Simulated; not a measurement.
# CH₆OSi₂: one molecule under many settings, part 2 of 2

Gaussian basis; the settings change from run to run. The steps go on from the part before.

### Step 7. PBE0/aug-pcseg-2

Set apart from the defaults: multiplicity 3, atoms shaken by 0.15 Å.

Input file in.yaml:

```yaml
crystal:
  periodic: [false, false, false]
  atoms:
    - {symbol: O, position_ang: [-1.404374, -0.392191, -2.541415]}
    - {symbol: C, position_ang: [-0.952472, 0.285240, -1.372478]}
    - {symbol: Si, position_ang: [0.341939, 0.568663, -0.156855]}
    - {symbol: Si, position_ang: [0.536542, -0.838320, 1.334608]}
    - {symbol: H, position_ang: [-2.026737, 0.664025, -0.929803]}
    - {symbol: H, position_ang: [0.329033, 2.068274, 0.179445]}
    - {symbol: H, position_ang: [1.405170, 0.628876, -1.247057]}
    - {symbol: H, position_ang: [1.415388, -0.491499, 1.856144]}
    - {symbol: H, position_ang: [0.757693, -2.031563, 0.780330]}
    - {symbol: H, position_ang: [-0.745354, -1.045222, 2.056415]}
basis:
  gaussian: {orbitals: aug-pcseg-2}
magnetization: {spin_polarized: true, initial_magnetization: 2}
hamiltonian: {xc: {name: PBE0}}
output: {forces: true}
```

Run with:

```bash
> dft run in.yaml --threads 2 --pin off --events-out ev --progress --plain --max-ram 4352MiB
```

The log of the run (excerpt; [...] marks lines left out):

```text
Functional definition: PBE0
  name "PBE0"
  cite "Adamo & Barone, J. Chem. Phys. 110, 6158 (1999) doi:10.1063/1.478522"
  cite "Perdew, Burke & Ernzerhof, Phys. Rev. Lett. 77, 3865 (1996) doi:10.1103/PhysRevLett.77.3865"
  parent pbe
[...]
1453 factors; their error is unknown
[...]
mean field -18920.36861007 eV, -695.3107217335 hartree, gradient 8.7e-5 eV, S^2 2.009793; 2 other end points of the search recorded, 0 dependent functions left out
[...]
reference -18920.36866739 eV, -695.3107238401 hartree; 25, 23 occupied and 305, 307 virtual orbitals, 1453 factors
Total energy: -18920.36866739 eV, -695.3107238401 hartree
Atom 0 at    -1.404374    -0.392191    -2.541415 Å, force     2.262088     2.188796     4.154110 eV/Å
Atom 1 at    -0.952472     0.285240    -1.372478 Å, force    -6.177186    -1.209378    -3.241215 eV/Å
Atom 2 at     0.341939     0.568663    -0.156855 Å, force     0.939897     4.203552    -4.923532 eV/Å
Atom 3 at     0.536542    -0.838320     1.334608 Å, force   -15.486457    -6.149815    -4.769251 eV/Å
Atom 4 at    -2.026737     0.664025    -0.929803 Å, force     2.013793    -0.740751    -0.982540 eV/Å
Atom 5 at     0.329033     2.068274     0.179445 Å, force    -0.341231    -0.770433     0.248448 eV/Å
Atom 6 at     1.405170     0.628876    -1.247057 Å, force     0.452444    -0.365682     0.820567 eV/Å
Atom 7 at     1.415388    -0.491499     1.856144 Å, force    15.510719     5.940424    10.087627 eV/Å
Atom 8 at     0.757693    -2.031563     0.780330 Å, force     0.778022    -3.417148    -1.758258 eV/Å
Atom 9 at    -0.745354    -1.045222     2.056415 Å, force     0.047909     0.320436     0.364043 eV/Å
Dipole moment:     0.112232     0.030302     0.590709 e Å
```

Run time: 26 s. Hardware: 2 threads of Arm Neoverse V2, shared host; peak memory 1.3 GiB.

Largest force 19.433 eV/Å, dipole 2.89 D, ⟨S²⟩ 2.010.

### Step 8. BLYP/6-31++G**

This run has charge +1, multiplicity 2, atoms shaken by 0.08 Å, D4 dispersion.

Input file in.yaml:

```yaml
crystal:
  periodic: [false, false, false]
  atoms:
    - {symbol: O, position_ang: [-1.249383, -0.194510, -2.529425]}
    - {symbol: C, position_ang: [-1.323260, 0.228131, -1.468207]}
    - {symbol: Si, position_ang: [0.382546, 0.805018, -0.455231]}
    - {symbol: Si, position_ang: [0.410614, -0.902689, 1.314248]}
    - {symbol: H, position_ang: [-2.013068, 0.725048, -1.149621]}
    - {symbol: H, position_ang: [0.341209, 2.107131, 0.256093]}
    - {symbol: H, position_ang: [1.596269, 0.746139, -1.321391]}
    - {symbol: H, position_ang: [1.738296, -0.569261, 1.999923]}
    - {symbol: H, position_ang: [0.704143, -2.184488, 0.763147]}
    - {symbol: H, position_ang: [-0.701858, -0.833905, 2.174303]}
basis:
  gaussian: {orbitals: "6-31++G**"}
total_charge: 1
magnetization: {spin_polarized: true, initial_magnetization: 1}
hamiltonian: {xc: {name: BLYP}, dispersion: d4}
output: {forces: true}
```

The command is unchanged.

The log of the run (excerpt; [...] marks lines left out):

```text
Functional definition: BLYP
  name "BLYP"
  cite "Becke, Phys. Rev. A 38, 3098 (1988) doi:10.1103/PhysRevA.38.3098"
  cite "Lee, Yang & Parr, Phys. Rev. B 37, 785 (1988) doi:10.1103/PhysRevB.37.785"
[...]
1186 factors; their error is unknown
[...]
mean field -18923.87135832 eV, -695.4394453575 hartree, gradient 2.7e-5 eV, S^2 0.752523; 2 other end points of the search recorded, 0 dependent functions left out
[...]
reference -18923.87184710 eV, -695.4394633198 hartree; 24, 23 occupied and 96, 97 virtual orbitals, 1186 factors
Total energy: -18924.23959032 eV, -695.4529776338 hartree
Atom 0 at    -1.249383    -0.194510    -2.529425 Å, force     0.456339    -2.938893    -5.218808 eV/Å
Atom 1 at    -1.323260     0.228131    -1.468207 Å, force     8.622641    -2.185430     0.453052 eV/Å
Atom 2 at     0.382546     0.805018    -0.455231 Å, force     1.140582    -0.611312     0.877595 eV/Å
Atom 3 at     0.410614    -0.902689     1.314248 Å, force     1.996098     0.483625    -0.129141 eV/Å
Atom 4 at    -2.013068     0.725048    -1.149621 Å, force    -9.314482     5.667374     4.574389 eV/Å
Atom 5 at     0.341209     2.107131     0.256093 Å, force    -0.519173     0.216507    -0.230976 eV/Å
Atom 6 at     1.596269     0.746139    -1.321391 Å, force    -0.305688    -0.128250    -0.186590 eV/Å
Atom 7 at     1.738296    -0.569261     1.999923 Å, force    -0.489467     0.416578    -0.233186 eV/Å
Atom 8 at     0.704143    -2.184488     0.763147 Å, force    -0.188155    -1.126279    -0.740901 eV/Å
Atom 9 at    -0.701858    -0.833905     2.174303 Å, force    -1.398695     0.206081     0.834566 eV/Å
Dipole moment:    -0.255304     0.292438     0.110251 e Å
```

Wall time 4.9 s (2 threads of Arm Neoverse V2, shared host).

Largest force 11.824 eV/Å, ⟨S²⟩ 0.753.

### Step 9. B97M-V/aug-cc-pVTZ

Set apart from the defaults: charge +1, multiplicity 2.

Input file in.yaml:

```yaml
crystal:
  periodic: [false, false, false]
  atoms:
    - {symbol: O, position_ang: [-1.216151, -0.266843, -2.411504]}
    - {symbol: C, position_ang: [-1.210417, 0.370313, -1.390391]}
    - {symbol: Si, position_ang: [0.402789, 0.744252, -0.402569]}
    - {symbol: Si, position_ang: [0.586544, -0.851884, 1.302404]}
    - {symbol: H, position_ang: [-2.175884, 0.742596, -0.968812]}
    - {symbol: H, position_ang: [0.277725, 2.101988, 0.196888]}
    - {symbol: H, position_ang: [1.557576, 0.689596, -1.333472]}
    - {symbol: H, position_ang: [1.776776, -0.566358, 2.146422]}
    - {symbol: H, position_ang: [0.715981, -2.208134, 0.709697]}
    - {symbol: H, position_ang: [-0.631839, -0.806725, 2.154337]}
basis:
  gaussian: {orbitals: aug-cc-pVTZ}
total_charge: 1
magnetization: {spin_polarized: true, initial_magnetization: 1}
hamiltonian: {xc: {name: B97M-V}}
```

Launched as before.

The log of the run (excerpt; [...] marks lines left out):

```text
Functional definition: B97M-V
  name "B97M-V"
  cite "Mardirossian & Head-Gordon, J. Chem. Phys. 142, 074111 (2015) doi:10.1063/1.4907719"
  cite "Becke, J. Chem. Phys. 107, 8554 (1997) doi:10.1063/1.475007"
  cite "Vydrov & Van Voorhis, J. Chem. Phys. 133, 244103 (2010) doi:10.1063/1.3521275"
  # Of w^i u^j: cxij and so on, Table III.
[...]
  gx(w, u) = cx00 + cx01*u + cx02*u^2 + (cx10 + cx11*u)*w
  gss(w, u) = css00 + css02*u^2 + css10*w + (css32*w^3 + css42*w^4)*u^2
  gos(w, u) = cos00 + cos01*u + cos03*u^3 + cos10*w + cos32*w^3*u^2
[...]
      + integral(e_c_pw_mod_opposite_spin*gos(b97_w_opposite, b97_u_opposite)) + vv10(b, c)
1468 factors; their error is unknown
[...]
mean field -18924.05735516 eV, -695.4462806153 hartree, gradient 6.2e-5 eV, S^2 0.755228; 3 other end points of the search recorded, 0 dependent functions left out
reference -18924.05743300 eV, -695.4462834760 hartree; 24, 23 occupied and 306, 307 virtual orbitals, 1468 factors
Total energy: -18924.05743300 eV, -695.4462834760 hartree
```

Wall time 55 s (2 threads of Arm Neoverse V2, shared host); peak memory 1 GiB.

⟨S²⟩ 0.755.

### Step 10. SVWN5/6-31G*

Options: atoms shaken by 0.15 Å.

Input file in.yaml:

```yaml
crystal:
  periodic: [false, false, false]
  atoms:
    - {symbol: O, position_ang: [-1.379097, -0.424033, -2.413999]}
    - {symbol: C, position_ang: [-1.244004, -0.158902, -1.268377]}
    - {symbol: Si, position_ang: [0.307198, 0.543507, -0.720604]}
    - {symbol: Si, position_ang: [0.859867, -0.865385, 1.295610]}
    - {symbol: H, position_ang: [-2.190032, 1.128967, -1.154397]}
    - {symbol: H, position_ang: [0.336722, 2.161613, 0.400495]}
    - {symbol: H, position_ang: [1.314412, 0.753963, -1.507471]}
    - {symbol: H, position_ang: [1.854459, -0.383861, 2.142135]}
    - {symbol: H, position_ang: [0.805506, -2.335665, 0.772619]}
    - {symbol: H, position_ang: [-0.438677, -0.842412, 2.101832]}
basis:
  gaussian: {orbitals: "6-31G*"}
hamiltonian: {xc: {name: SVWN5}}
```

The command is unchanged.

The log of the run:

```text
Functional definition: SVWN5
  name "SVWN5"
  cite "Dirac, Proc. Camb. Phil. Soc. 26, 376 (1930) doi:10.1017/S0305004100016108"
  cite "Slater, Phys. Rev. 81, 385 (1951) doi:10.1103/PhysRev.81.385"
  cite "Vosko, Wilk & Nusair, Can. J. Phys. 58, 1200 (1980) doi:10.1139/p80-159"
  exchange = slater_x
  correlation = vwn5_c
978 factors; their error is unknown
mean field evaluation 1: about -18836.8952 eV, gradient 4.4e1 eV
mean field evaluation 2: about -18798.9353 eV, gradient 1.3e2 eV
mean field evaluation 4: about -18839.5616 eV, gradient 2.2e1 eV
mean field evaluation 8: about -18841.4838 eV, gradient 2.4e-1 eV
mean field evaluation 16: about -18841.3939 eV, gradient 6.4e-4 eV
mean field -18841.39390268 eV, -692.4084547681 hartree, gradient 7.6e-5 eV, S^2 0.000000; 1 other end points of the search recorded, 0 dependent functions left out
reference -18841.39393909 eV, -692.4084561060 hartree; 24, 24 occupied and 56, 56 virtual orbitals, 978 factors
Total energy: -18841.39393909 eV, -692.4084561060 hartree
```

Wall time 0.7 s (2 threads of Arm Neoverse V2, shared host).

### Step 11. All runs side by side

| level | charge | multiplicity | geometry | functions | energy (eV) | time |
| --- | --- | --- | --- | --- | --- | --- |
| rPW86-PBE/6-31G | 1 | 2 | relaxed | 56 | -18946.462 | 4.8 s |
| wB97M-V/def2-TZVPP | 0 | 1 | shaken | 230 | -18932.323 | 14 s |
| BHLYP/def2-mTZVPP | 0 | 3 | scaled | 127 | -18925.071 | 11 s |
| r2SCAN0/6-31++G** | 0 | 1 | relaxed | 120 | -18931.528 | 4.5 s |
| wB97M-V/6-31G* | 0 | 1 | shaken | 80 | -18931.431 | 7 s |
| PBE0/aug-pcseg-2 | 0 | 3 | shaken | 330 | -18920.369 | 26 s |
| BLYP/6-31++G** | 1 | 2 | shaken | 120 | -18924.240 | 4.9 s |
| B97M-V/aug-cc-pVTZ | 1 | 2 | relaxed | 330 | -18924.057 | 55 s |
| SVWN5/6-31G* | 0 | 1 | shaken | 80 | -18841.394 | 0.7 s |

### Step 12. Results

The summary covers parts 1 to 2.

| quantity | value |
| --- | --- |
| runs | 9 |
| quickest | SVWN5/6-31G*, 0.7 s |
| slowest | B97M-V/aug-cc-pVTZ, 55 s |

**Reading.** The runs differ in state or geometry as well as level, so their energies can't be set against each other. Run time spans a factor of 79, from SVWN5/6-31G* to B97M-V/aug-cc-pVTZ. The jobs differ in tasks and options as well as level. At the PBE0-D4/def2-TZVP geometry and in the same state, runs without warnings or point charges leave forces up to 0.45 eV/Å (r2SCAN0/6-31++G**), against 28.1 eV/Å where the atoms were moved.
